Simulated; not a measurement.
**InWSe4: from a guess to a relaxed structure**

The task: take a trial cell of InWSe4 to zero force and stress.

Method: DFT PBE+D3(BJ), scalar-relativistic, plane waves, PAW.

1 further run of the same task is left out (it didn't finish).

## Step 1: The starting structure

It takes space group P3m1 (No. 156, trigonal). Conventional cell: a = 4.134 Å, b = 4.134 Å, c = 12.236 Å, α = 90.00°, β = 90.00°, γ = 120.00°. In (site symmetry 3m) has 6 Se at 2.88 Å in its first shell of neighbours. Around W (site symmetry 3m) lie 6 Se at 2.73 to 2.76 Å. Se (site symmetry 3m) is surrounded by 3 In at 2.88 Å. Se (site symmetry 3m) has 3 W at 2.76 Å in its first shell of neighbours. Se (site symmetry 3m) is surrounded by 3 W at 2.73 Å.

Coordinates:

```cif
data_structure
_symmetry_space_group_name_H-M 'P 1'
_symmetry_Int_Tables_number 1
_cell_length_a 4.1345
_cell_length_b 4.1345
_cell_length_c 12.2356
_cell_angle_alpha 90.000
_cell_angle_beta 90.000
_cell_angle_gamma 120.000
_cell_volume 181.13
loop_
_atom_site_label
_atom_site_type_symbol
_atom_site_fract_x
_atom_site_fract_y
_atom_site_fract_z
_atom_site_occupancy
In1 In 0.00000 0.00000 0.13181 1
W1 W 0.66667 0.33333 0.62990 1
Se1 Se 0.66667 0.33333 0.26363 1
Se2 Se 0.33333 0.66667 0.00000 1
Se3 Se 0.33333 0.66667 0.74255 1
Se4 Se 0.00000 0.00000 0.52107 1
```

The cell is invented: two kinds of sheet stacked in turn (P3m1, No. 156). Lengths come from tabulated atomic sizes and are only a guess.

## Step 2: The guess as it stands, on a coarse mesh

input.yaml

```yaml
crystal:
  lattice:
    - [4.13448144, 0.0, 0.0]
    - [-2.06724072, 3.58056596, 0.0]
    - [0.0, 0.0, 12.2356176]
  atoms:
    - { symbol: In, position: [0.0, 0.0, 0.13181485] }
    - { symbol: W, position: [0.66666667, 0.33333333, 0.62989695] }
    - { symbol: Se, position: [0.66666667, 0.33333333, 0.2636297] }
    - { symbol: Se, position: [0.33333333, 0.66666667, 0.0] }
    - { symbol: Se, position: [0.33333333, 0.66666667, 0.74255488] }
    - { symbol: Se, position: [0.0, 0.0, 0.52107481] }
basis:
  ecutwfc: 420
kpoints:
  mp_grid: { grid: [6, 6, 2] }
hamiltonian:
  xc: pbe
  dispersion: d3bj
scf:
  occupations: { method: gaussian, width: 0.1 }
  lower_state_search: "off"
output:
  forces: true
  stress: true
  eigenvalues: true
```

Command:

```sh
dft run input.yaml --threads 1 --pin off --max-ram 2560MiB --backend cpu --events-out ev --progress --plain --runs-dir out
```

Output, shortened:

```text
[...]
SCF converged after 9 iterations
Free energy (F): -37860.205197 eV
[...]
E sigma→0 (E₀):  -37860.172590 eV
Entropy (-TS):   -0.065214 eV (-10.869 meV/atom)
Fermi energy:    6.301724 eV
[...]
--- Forces (eV/Å), atoms counted from 1 ---
  atom   1  In     0.00000000     0.00000000     0.15222899
  atom   2  W      0.00000000     0.00000000     0.13022434
  atom   3  Se     0.00000000    -0.00000000    -0.74675220
  atom   4  Se     0.00000000     0.00000000     0.33594565
  atom   5  Se     0.00000000    -0.00000000    -0.70132863
  atom   6  Se    -0.00000000     0.00000000     0.82973334
[...]
--- Stress (GPa, compression-positive) ---
      -12.200029      -0.000000      -0.000000
        0.000000     -12.200029      -0.000000
        0.000000      -0.000000      -7.051549
  P = ⅓ Tr σ = -10.4839 GPa (-104.839 kbar)
--- Band table (eV; the first three rows and the last of 14) ---
[...]
```

It took 23 s on 1 thread of Arm Neoverse N1, shared host; peak memory 0.44 GiB.

Read-out: pressure -10.5 GPa, largest force 0.83 eV/Å, gap on this mesh none (metal). A guess like this is first relaxed loosely on the coarse mesh.

(Part 1 of 3 ends here.)
